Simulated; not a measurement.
# ZrO2: relaxation and properties, part 2 of 3

The task, for ZrO2: find the equilibrium cell, compute bands, density of states and charges and locate the band edges and the effective masses.

DFT r2SCAN, scalar-relativistic, plane waves, PAW.

### 4 Static run: bands, density of states and charges

File input.yaml:

```yaml
crystal:
  lattice:
    - [5.0992851471, 0.0, 0.0]
    - [0.0, 10.0925780136, 0.0]
    - [0.0, 0.0, 5.2701947953]
  atoms:
    - { symbol: Zr, position: [0.7529963863, 0.3844371761, 0.965878333] }
    - { symbol: Zr, position: [0.2470036137, 0.8844371761, 0.534121667] }
    - { symbol: Zr, position: [0.7470036137, 0.6155628239, 0.465878333] }
    - { symbol: Zr, position: [0.2529963863, 0.1155628239, 0.034121667] }
    - { symbol: Zr, position: [0.2470036137, 0.6155628239, 0.034121667] }
    - { symbol: Zr, position: [0.7529963863, 0.1155628239, 0.465878333] }
    - { symbol: Zr, position: [0.2529963863, 0.3844371761, 0.534121667] }
    - { symbol: Zr, position: [0.7470036137, 0.8844371761, 0.965878333] }
    - { symbol: O, position: [0.627591636, 0.2895918222, 0.6258080549] }
    - { symbol: O, position: [0.372408364, 0.7895918222, 0.8741919451] }
    - { symbol: O, position: [0.872408364, 0.7104081778, 0.1258080549] }
    - { symbol: O, position: [0.127591636, 0.2104081778, 0.3741919451] }
    - { symbol: O, position: [0.372408364, 0.7104081778, 0.3741919451] }
    - { symbol: O, position: [0.627591636, 0.2104081778, 0.1258080549] }
    - { symbol: O, position: [0.127591636, 0.2895918222, 0.8741919451] }
    - { symbol: O, position: [0.872408364, 0.7895918222, 0.6258080549] }
    - { symbol: O, position: [0.9977788236, 0.4778003708, 0.2611878189] }
    - { symbol: O, position: [0.0022211764, 0.9778003708, 0.2388121811] }
    - { symbol: O, position: [0.5022211764, 0.5221996292, 0.7611878189] }
    - { symbol: O, position: [0.4977788236, 0.0221996292, 0.7388121811] }
    - { symbol: O, position: [0.0022211764, 0.5221996292, 0.7388121811] }
    - { symbol: O, position: [0.9977788236, 0.0221996292, 0.7611878189] }
    - { symbol: O, position: [0.4977788236, 0.4778003708, 0.2388121811] }
    - { symbol: O, position: [0.5022211764, 0.9778003708, 0.2611878189] }
basis:
  ecutwfc: 500
kpoints:
  mp_grid: { grid: [6, 4, 4] }
  band_path:
    path:
      - [[0.0, 0.0, 0.0], [0.5, 0.0, 0.0], [0.5, 0.5, 0.0], [0.0, 0.5, 0.0], [0.0, 0.0, 0.0], [0.0, 0.0, 0.5], [0.5, 0.0, 0.5], [0.5, 0.5, 0.5], [0.0, 0.5, 0.5], [0.0, 0.0, 0.5]]
      - [[0.5, 0.0, 0.0], [0.5, 0.0, 0.5]]
      - [[0.0, 0.5, 0.0], [0.0, 0.5, 0.5]]
      - [[0.5, 0.5, 0.0], [0.5, 0.5, 0.5]]
    npoints: 10
hamiltonian:
  xc: r2scan
scf:
  occupations: { method: gaussian, width: 0.02 }
  n_extra_bands: 60
output:
  forces: true
  stress: true
  eigenvalues: true
  populations: true
  dos: { projected: true, de: 0.02, nscf_kmesh: { grid: [9, 6, 6] } }
  bader: false
```

On the command line:

```sh
> dft run input.yaml --threads 4 --pin off --max-ram 10240MiB --backend cpu --events-out ev --progress --plain --runs-dir out
```

Log:

```text
Warning: RAYON_NUM_THREADS=4 ignored (pool sized by the plan → 4); use --threads N
scf.n_extra_bands = 60 over 96 filled bands (N_el = 192.0): the run solves 156 bands
Engine: dft, x86_64-unknown-linux-gnu
Pseudopotentials: kind: paw
Pseudopotential: Zr, paw, valence charge 12, recommended cutoff 500 eV (meta_gga), Zr.paw
Pseudopotential: O, paw, valence charge 6, recommended cutoff 500 eV (meta_gga), O.paw
Functional definition: r2SCAN
  parameter k0 = 0.174
  parameter k1 = 0.065
  parameter a1 = 4.9479
  exchange = r2scan_x(k0 = k0, k1 = k1, a1 = a1)
  correlation = r2scan_c
Crystal: 24 atoms, lattice volume = 271.230 Å³
Basis set: ecut = 500 eV, 6917 PW (Γ), exchange–correlation on 160×300×160 points (64 copies of the dense FFT grid, shifted against one another)
Bands: 156, of which v1, the nominal top of the filled ones, is band 96 counted from 1 (95 counted from 0)
Symmetry: 8 space group operations
Space group: Pbca (ITA 61), of the structure as read, at distance tolerance 6.5e-5 Å
k-points: 36 of 96
Non-local potential: Zr, projectors of the file, l = 0: 3, l = 1: 2, l = 2: 2, l = 3: 2
Non-local potential: O, projectors of the file, l = 0: 2, l = 1: 2, l = 2: 1
PAW form: soft (Blöchl's): semilocal exchange-correlation on the pseudo side does not see the compensation charge
PAW frozen core: Zr, regenerated for the run's functional (the file was generated under x = pbe(κ = 0.804, μ = 0.2195149727645171), c = pbe(β = 0.06672455060314922))
PAW frozen core: O, regenerated for the run's functional (the file was generated under x = pbe(κ = 0.804, μ = 0.2195149727645171), c = pbe(β = 0.06672455060314922))
PAW one-centre angular grid: Zr, 590 points (default); XC on 160 Gauss nodes
PAW one-centre angular grid: O, 302 points (default); XC on 160 Gauss nodes
Initial density: superposition of atomic densities (neutral atoms: chi_scale 0, normalization atom), corrected by the library's trained network
Initial wavefunctions: pseudopotential atomic-orbital guess
Functional: x = r2scan, c = r2scan; τ floored in thin density (d = 2e-4 eV/Å³)
SCF iter   1: F=—  HF=-42705.065018 eV  |F-HF|=—  |Δ(HF+E_count)|=         —  Δρ=1.51e-2  dr2=7.58e-1  dr2_τ=1.48e0  ethr=1.77e-3  ⟨swp⟩=6.0  Hψ=23857  notcnv=0  defer=381
preconditioner: auto → Resta (q_TF=auto, 2.576 Å⁻¹)  ε∞=3.0  [insulator: Δε(μ)=4.662 eV  Ē_g=21.259 eV  σ=0.020 eV  W_gap=1.00  n_scr=76 (ndim 8)  ℏωp=29.9 eV  f_vac=0.000  D(μ)=0.00/eV (n_scr^D=0)  ε∞_Penn≈3.0]
SCF iter   2: F=—  HF=-42705.500803 eV  |F-HF|=—  |Δ(HF+E_count)|=   4.36e-1  Δρ=7.09e-3  dr2=5.16e-2  dr2_τ=3.22e-2  ethr=3.95e-4  ⟨swp⟩=2.0  Hψ=8847  notcnv=0  defer=1902
SCF iter   3: F=—  HF=-42705.499153 eV  |F-HF|=—  |Δ(HF+E_count)|=   1.65e-3  Δρ=3.09e-3  dr2=1.31e-2  dr2_τ=1.79e-3  ethr=2.69e-5  ⟨swp⟩=2.0  Hψ=7395  notcnv=0  defer=1902
SCF iter   4: F=—  HF=-42705.499497 eV  |F-HF|=—  |Δ(HF+E_count)|=   3.44e-4  Δρ=7.37e-4  dr2=9.88e-4  dr2_τ=2.00e-4  ethr=6.81e-6  ⟨swp⟩=2.0  Hψ=6843  notcnv=0  defer=1902
SCF iter   5: F=—  HF=-42705.499449 eV  |F-HF|=—  |Δ(HF+E_count)|=   4.79e-5  Δρ=2.32e-4  dr2=9.90e-5  dr2_τ=2.15e-5  ethr=5.15e-7  ⟨swp⟩=2.0  Hψ=6018  notcnv=0  defer=1902
SCF iter   6: F=—  HF=-42705.498903 eV  |F-HF|=—  |Δ(HF+E_count)|=   5.46e-4  Δρ=5.51e-5  dr2=6.37e-6  dr2_τ=6.99e-7  ethr=5.16e-8  ⟨swp⟩=2.0  Hψ=5727  notcnv=0  defer=1902
SCF iter   7: F=—  HF=-42705.498906 eV  |F-HF|=—  |Δ(HF+E_count)|=   3.14e-6  Δρ=1.41e-5  dr2=5.43e-7  dr2_τ=5.01e-8  ethr=3.32e-9  ⟨swp⟩=2.0  Hψ=7041  notcnv=0  defer=1902
SCF iter   8: F=-42705.498906 eV  HF=-42705.498906 eV  |F-HF|=1.59e-8  |Δ(HF+E_count)|=   3.26e-8  Δρ=3.40e-6  dr2=3.01e-8  dr2_τ=1.09e-9  ethr=5.21e-11  ⟨swp⟩=10.2  Hψ=28130  notcnv=0
SCF 1 converged in 8 iterations: F = -42705.498906 eV  dr2 = 3.01e-8
NSCF: frozen V_eff on 124 k-points
NSCF: frozen V_eff on 80 k-points
SCF converged after 8 iterations
Free energy (F): -42705.498906 eV
Harris-Foulkes:  -42705.498906 eV  (|F-HF|=1.59e-8)
Internal energy: -42705.498906 eV  (E = F + TS)
E sigma→0 (E₀):  -42705.498906 eV
Fermi energy:    12.916999 eV
--- Per-component energies (eV) ---
  E_band       = -758.283350
  E_kinetic    = 5510.747369
  E_local      = -9409.178840  (includes V_loc(G=0)·N_el)
  E_nonlocal   = 1356.296544
  E_hartree    = 3103.957371
  E_xc         = -2443.185382
  E_vxc        = -3409.029126  (∫ρ·V_xc dr)
  E_paw        = -26316.565305  (= ΣΔE_a)
  E_vpaw       = -1222.470937  (= ΣTr[D̂ρ^β])
  E_aug_tail   = 0.016803  (compensation charges beyond the density's cutoff)
  E_vtau       = 207.409290  (kinetic-family band-sum trace: ∫τ·v_τ [+ j·A + Jᵃ·Aᵃ] dr)
  E_ewald      = -14505.758477
  E_core_change = -1.828988  (= ΣΔE_core)
  E_smearing   = -0.000000  (= −TS)
  E_closure    = -0.000000  (closes the sum)
  Σ components = -42705.498906   (vs F -42705.498906, Δ=0.00e0)
--- Forces (eV/Å), atoms counted from 1 ---
  atom   1  Zr    -0.00150069     0.00124489    -0.00271292
  atom   2  Zr     0.00150069     0.00124489     0.00271292
  atom   3  Zr     0.00150069    -0.00124489    -0.00271292
  atom   4  Zr    -0.00150069    -0.00124489     0.00271292
  atom   5  Zr     0.00150069    -0.00124489     0.00271292
  atom   6  Zr    -0.00150069    -0.00124489    -0.00271292
  atom   7  Zr    -0.00150069     0.00124489     0.00271292
  atom   8  Zr     0.00150069     0.00124489    -0.00271292
  atom   9  O      0.00090048     0.00216690     0.00137707
  atom  10  O     -0.00090048     0.00216690    -0.00137707
  atom  11  O     -0.00090048    -0.00216690     0.00137707
  atom  12  O      0.00090048    -0.00216690    -0.00137707
  atom  13  O     -0.00090048    -0.00216690    -0.00137707
  atom  14  O      0.00090048    -0.00216690     0.00137707
  atom  15  O      0.00090048     0.00216690    -0.00137707
  atom  16  O     -0.00090048     0.00216690     0.00137707
  atom  17  O      0.00130899     0.00078429     0.00111610
  atom  18  O     -0.00130899     0.00078429    -0.00111610
  atom  19  O     -0.00130899    -0.00078429     0.00111610
  atom  20  O      0.00130899    -0.00078429    -0.00111610
  atom  21  O     -0.00130899    -0.00078429    -0.00111610
  atom  22  O      0.00130899    -0.00078429     0.00111610
  atom  23  O      0.00130899     0.00078429    -0.00111610
  atom  24  O     -0.00130899     0.00078429     0.00111610
  max |Σ_I F_I| component: 4.34e-19 eV/Å
--- Stress (GPa, compression-positive) ---
       -0.006680       0.000000       0.000000
        0.000000      -0.006319       0.000000
        0.000000       0.000000      -0.008129
  P = ⅓ Tr σ = -0.0070 GPa (-0.070 kbar)
--- Band table (eV; the first three rows and the last of 36) ---
  k-point 0: bands = ["-38.2262", "-38.2062", "-38.1805", "-38.1608", "-38.1605", "-38.1603", "-38.1577", "-38.1573", "-16.1346", "-16.1299", "-16.1282", "-15.9825", "-15.9536", "-15.8484", "-15.7726", "-15.7459", "-15.7427", "-15.6588", "-15.6499", "-15.6077", "-15.5490", "-15.5482", "-15.5427", "-15.5360", "-15.5214", "-15.4877", "-15.4822", "-15.4428", "-15.4248", "-15.3816", "-15.3605", "-15.3502", "-7.8173", "-7.1708", "-6.8007", "-6.6288", "-6.5503", "-6.5242", "-6.4827", "-6.3700", "-6.2697", "-6.0169", "-5.9141", "-5.8770", "-5.8018", "-5.8011", "-5.6767", "-5.5257", "5.7250", "5.8305", "5.8584", "5.9763", "5.9932", "6.1603", "6.2841", "6.4046", "6.6586", "6.7141", "6.9020", "7.2273", "7.2649", "7.4442", "7.5601", "7.6339", "7.7105", "7.7574", "7.8275", "8.0059", "8.1364", "8.4300", "8.6024", "8.6307", "8.6805", "8.8224", "8.8953", "8.9405", "9.0223", "9.1124", "9.2104", "9.3650", "9.4407", "9.6763", "9.7110", "9.8461", "9.8910", "9.9481", "9.9486", "10.0806", "10.0815", "10.2210", "10.4188", "10.5165", "10.5949", "10.6739", "10.7524", "10.7666", "15.1793", "15.6889", "15.7669", "15.8362", "15.9553", "16.0002", "16.2183", "16.2262", "16.2709", "16.4967", "16.5034", "16.6427", "16.7300", "17.0203", "17.0413", "17.1891", "17.3058", "17.3368", "17.7810", "17.9091", "17.9287", "18.0411", "18.0424", "18.0680", "18.5585", "18.6433", "18.6551", "18.6771", "18.6882", "18.7000", "18.8152", "19.4608", "19.5985", "19.6149", "19.6253", "19.9702", "20.2098", "20.3597", "20.5709", "20.5717", "21.3851", "21.4076", "21.4748", "24.0670", "24.5129", "24.6918", "24.7895", "24.8031", "25.1756", "25.2150", "25.3496", "25.6388", "26.2512", "26.2998", "26.3248", "26.4240", "26.5293", "26.6345", "26.8223", "27.1635"]
  k-point 1: bands = ["-38.2178", "-38.2012", "-38.1818", "-38.1750", "-38.1624", "-38.1593", "-38.1566", "-38.1554", "-16.0903", "-16.0660", "-16.0431", "-15.9498", "-15.9312", "-15.9254", "-15.8030", "-15.7978", "-15.7570", "-15.6813", "-15.6795", "-15.5903", "-15.5572", "-15.5526", "-15.5432", "-15.5308", "-15.5025", "-15.4972", "-15.4747", "-15.4533", "-15.4414", "-15.4023", "-15.3951", "-15.3719", "-7.5505", "-7.1195", "-6.7174", "-6.6625", "-6.5349", "-6.5054", "-6.4690", "-6.3618", "-6.2179", "-6.0222", "-5.9998", "-5.9600", "-5.8135", "-5.8113", "-5.7931", "-5.6647", "5.9619", "5.9841", "5.9848", "6.0868", "6.1005", "6.3684", "6.4509", "6.4611", "6.6929", "6.8433", "7.0722", "7.1615", "7.2912", "7.3353", "7.4041", "7.6578", "7.6720", "7.7258", "7.8617", "8.0113", "8.2359", "8.2720", "8.3986", "8.5419", "8.6348", "8.6930", "8.8217", "8.9532", "8.9796", "9.0863", "9.1304", "9.2543", "9.4481", "9.4932", "9.5571", "9.6762", "9.7572", "9.7960", "10.1334", "10.1463", "10.1962", "10.2409", "10.2789", "10.3302", "10.4508", "10.5094", "10.6042", "10.6088", "15.2969", "15.7142", "15.7327", "15.8887", "15.9171", "16.1056", "16.1487", "16.1824", "16.2522", "16.4033", "16.5041", "16.7162", "16.7283", "16.9417", "16.9844", "17.0101", "17.1636", "17.2471", "17.3609", "17.6097", "18.0635", "18.0938", "18.1166", "18.5757", "18.6446", "18.7931", "18.9271", "18.9671", "19.1329", "19.1353", "19.1976", "19.3072", "19.4783", "19.6694", "19.6926", "19.7444", "20.1901", "20.3453", "20.7504", "20.7800", "20.9030", "21.9239", "22.0573", "22.7930", "23.9861", "24.0971", "25.0295", "25.2792", "25.2834", "25.4757", "25.4873", "25.5423", "25.8290", "25.8632", "26.2526", "26.7464", "26.7672", "26.9093", "26.9442", "27.3568"]
  k-point 2: bands = ["-38.1971", "-38.1971", "-38.1898", "-38.1898", "-38.1625", "-38.1625", "-38.1553", "-38.1553", "-16.0285", "-16.0285", "-15.9201", "-15.9201", "-15.8669", "-15.8669", "-15.8116", "-15.8116", "-15.7969", "-15.7969", "-15.7523", "-15.7523", "-15.5830", "-15.5830", "-15.5368", "-15.5368", "-15.4798", "-15.4798", "-15.4378", "-15.4378", "-15.4360", "-15.4360", "-15.3958", "-15.3958", "-6.9550", "-6.9550", "-6.9302", "-6.9302", "-6.4567", "-6.4567", "-6.4210", "-6.4210", "-6.0663", "-6.0663", "-6.0311", "-6.0311", "-5.8924", "-5.8924", "-5.8370", "-5.8370", "6.1220", "6.1220", "6.1847", "6.1847", "6.5561", "6.5561", "6.6241", "6.6241", "6.8881", "6.8881", "6.9033", "6.9033", "7.2788", "7.2788", "7.4799", "7.4799", "7.7936", "7.7936", "7.9976", "7.9976", "8.0292", "8.0292", "8.4180", "8.4180", "8.6907", "8.6907", "8.7818", "8.7818", "8.7820", "8.7820", "9.0618", "9.0618", "9.4969", "9.4969", "9.5689", "9.5689", "9.7352", "9.7352", "9.9905", "9.9905", "10.1185", "10.1185", "10.3214", "10.3214", "10.3806", "10.3806", "10.4897", "10.4897", "15.6043", "15.6043", "15.9351", "15.9351", "15.9826", "15.9826", "16.1131", "16.1131", "16.2665", "16.2665", "16.4093", "16.4093", "16.7284", "16.7284", "17.0673", "17.0673", "17.0868", "17.0868", "17.4591", "17.4591", "18.1572", "18.1572", "18.6048", "18.6048", "18.8086", "18.8086", "19.0503", "19.0503", "19.1337", "19.1337", "19.1759", "19.1759", "19.9922", "19.9922", "20.1228", "20.1228", "20.2983", "20.2983", "20.6056", "20.6056", "21.1498", "21.1498", "22.9125", "22.9125", "23.1018", "23.1018", "25.1150", "25.1150", "25.5019", "25.5019", "25.8832", "25.8832", "26.1505", "26.1505", "26.5456", "26.5456", "26.6477", "26.6477", "27.3205", "27.3205"]
  k-point 35: bands = ["-38.1762", "-38.1762", "-38.1762", "-38.1762", "-38.1760", "-38.1760", "-38.1760", "-38.1760", "-16.0380", "-16.0380", "-16.0380", "-16.0380", "-16.0274", "-16.0274", "-16.0274", "-16.0274", "-15.5541", "-15.5541", "-15.5541", "-15.5541", "-15.5399", "-15.5399", "-15.5399", "-15.5399", "-15.4315", "-15.4315", "-15.4315", "-15.4315", "-15.4207", "-15.4207", "-15.4207", "-15.4207", "-6.9069", "-6.9069", "-6.9069", "-6.9069", "-6.7407", "-6.7407", "-6.7407", "-6.7407", "-5.8676", "-5.8676", "-5.8676", "-5.8676", "-5.7757", "-5.7757", "-5.7757", "-5.7757", "6.6791", "6.6791", "6.6791", "6.6791", "6.7198", "6.7198", "6.7198", "6.7198", "6.8592", "6.8592", "6.8592", "6.8592", "7.4419", "7.4419", "7.4419", "7.4419", "8.0069", "8.0069", "8.0069", "8.0069", "8.1439", "8.1439", "8.1439", "8.1439", "8.5761", "8.5761", "8.5761", "8.5761", "8.8325", "8.8325", "8.8325", "8.8325", "9.5157", "9.5157", "9.5157", "9.5157", "9.5164", "9.5164", "9.5164", "9.5164", "10.0342", "10.0342", "10.0342", "10.0342", "10.1566", "10.1566", "10.1566", "10.1566", "15.5897", "15.5897", "15.5897", "15.5897", "15.8547", "15.8547", "15.8547", "15.8547", "16.5068", "16.5068", "16.5068", "16.5068", "16.7735", "16.7735", "16.7735", "16.7735", "17.5990", "17.5990", "17.5990", "17.5990", "17.8091", "17.8091", "17.8091", "17.8091", "18.8373", "18.8373", "18.8373", "18.8373", "19.0749", "19.0749", "19.0749", "19.0749", "20.2759", "20.2759", "20.2759", "20.2759", "20.6665", "20.6665", "20.6665", "20.6665", "22.9110", "22.9110", "22.9110", "22.9110", "23.2390", "23.2390", "23.2390", "23.2390", "25.4462", "25.4462", "25.4462", "25.4462", "25.9230", "25.9230", "25.9230", "25.9230", "28.2334", "28.2334", "28.2334", "28.2334"]
--- Löwdin populations: 24 sites ---
  site symbol       q [e]
     0     Zr     10.4571
     1     Zr     10.4571
     2     Zr     10.4571
     3     Zr     10.4571
     4     Zr     10.4571
     5     Zr     10.4571
     6     Zr     10.4571
     7     Zr     10.4571
     8      O      6.7208
     9      O      6.7208
    10      O      6.7208
    11      O      6.7208
    12      O      6.7208
    13      O      6.7208
    14      O      6.7208
    15      O      6.7208
    16      O      6.7176
    17      O      6.7176
    18      O      6.7176
    19      O      6.7176
    20      O      6.7176
    21      O      6.7176
    22      O      6.7176
    23      O      6.7176
  spilling = 0.004356 (of n_electrons = 192.000000)
```

It took 1.9 min on 4 threads of Intel Xeon 6975P-C (Granite Rapids), shared host; peak memory 4.4 GiB.

Per atom:

| atom | Löwdin electrons |
| --- | --- |
| Zr1 | 10.46 |
| Zr2 | 10.46 |
| Zr3 | 10.46 |
| Zr4 | 10.46 |
| Zr5 | 10.46 |
| Zr6 | 10.46 |
| Zr7 | 10.46 |
| Zr8 | 10.46 |
| O9 | 6.72 |
| O10 | 6.72 |
| O11 | 6.72 |
| O12 | 6.72 |
| O13 | 6.72 |
| O14 | 6.72 |
| O15 | 6.72 |
| O16 | 6.72 |
| O17 | 6.72 |
| O18 | 6.72 |
| O19 | 6.72 |
| O20 | 6.72 |
| O21 | 6.72 |
| O22 | 6.72 |
| O23 | 6.72 |
| O24 | 6.72 |

The Löwdin counts miss 0.84 of the 192 electrons, which the atomic orbitals do not span, so they are no charges.

bands.tsv at the labelled points (eV, zero at the valence-band top; the bands nearest the gap):

```
point  band 93  band 94  band 95  band 96  band 97  band 98  band 99  band 100
    Γ    -0.17    -0.09    -0.02     0.00     4.41     4.92     5.00      5.07
    X    -0.21    -0.21    -0.18    -0.18     4.34     4.34     5.00      5.00
    S    -0.23    -0.23    -0.23    -0.23     4.60     4.60     4.60      4.60
    Y    -0.11    -0.11    -0.04    -0.04     4.68     4.68     4.84      4.84
    Γ    -0.17    -0.09    -0.02     0.00     4.41     4.92     5.00      5.07
    Z    -0.39    -0.39    -0.28    -0.28     4.83     4.83     5.17      5.17
    U    -0.49    -0.49    -0.49    -0.49     4.66     4.66     4.66      4.66
    R    -0.61    -0.61    -0.61    -0.61     4.82     4.82     4.82      4.82
    T    -0.41    -0.41    -0.41    -0.41     4.89     4.89     4.89      4.89
    Z    -0.39    -0.39    -0.28    -0.28     4.83     4.83     5.17      5.17
    X    -0.21    -0.21    -0.18    -0.18     4.34     4.34     5.00      5.00
    U    -0.49    -0.49    -0.49    -0.49     4.66     4.66     4.66      4.66
    Y    -0.11    -0.11    -0.04    -0.04     4.68     4.68     4.84      4.84
    T    -0.41    -0.41    -0.41    -0.41     4.89     4.89     4.89      4.89
    S    -0.23    -0.23    -0.23    -0.23     4.60     4.60     4.60      4.60
    R    -0.61    -0.61    -0.61    -0.61     4.82     4.82     4.82      4.82
```

Highest filled and lowest empty level along the path:

```
distance (1/Å)  highest filled (eV)  lowest empty (eV)
          0.00                 0.00               4.41
          0.25                -0.09               4.52
          0.49                -0.15               4.28
          0.68                -0.19               4.35
          0.80                -0.21               4.45
          0.93                -0.23               4.60
          1.17                -0.18               4.61
          1.42                -0.07               4.73
          1.61                -0.03               4.59
          1.73                -0.01               4.46
          1.85                 0.00               4.41
          2.09                -0.08               4.48
          2.33                -0.26               4.72
          2.57                -0.28               4.78
          2.82                -0.33               4.57
          3.07                -0.49               4.66
          3.19                -0.52               4.70
          3.32                -0.59               4.80
          3.50                -0.55               4.82
          3.75                -0.47               4.87
          3.99                -0.41               4.89
          4.12                -0.35               4.85
          4.24                -0.29               4.84
          4.37                -0.19               4.35
          4.60                -0.29               4.40
          4.84                -0.46               4.59
          5.02                -0.05               4.69
          5.26                -0.24               4.79
          5.50                -0.41               4.89
          5.68                -0.31               4.62
          5.92                -0.53               4.72
```

Counts of states by energy window (eV from the valence-band top), total and by projection:

```
from  to  total  Zr 4d   O 2p
  -5  -4  16.79   4.34  11.72
  -4  -3  18.01   3.70  13.45
  -3  -2  17.88   2.51  14.48
  -2  -1  22.58   2.19  19.56
  -1   0  20.74   0.94  19.28
   0   1   0.00   0.00   0.00
   1   2   0.00   0.00   0.00
   2   3   0.00   0.00   0.00
   3   4   0.00   0.00   0.00
   4   5   7.00   6.16   0.62
   5   6  18.30  15.50   1.93
   6   7  14.50  11.49   1.82
   7   8  12.17   8.82   2.04
   8   9  14.27   9.51   2.65
   9  10  13.57   8.33   3.45
```

A further 96 or so states lie below the table's range.

[end of part 2 of 3]
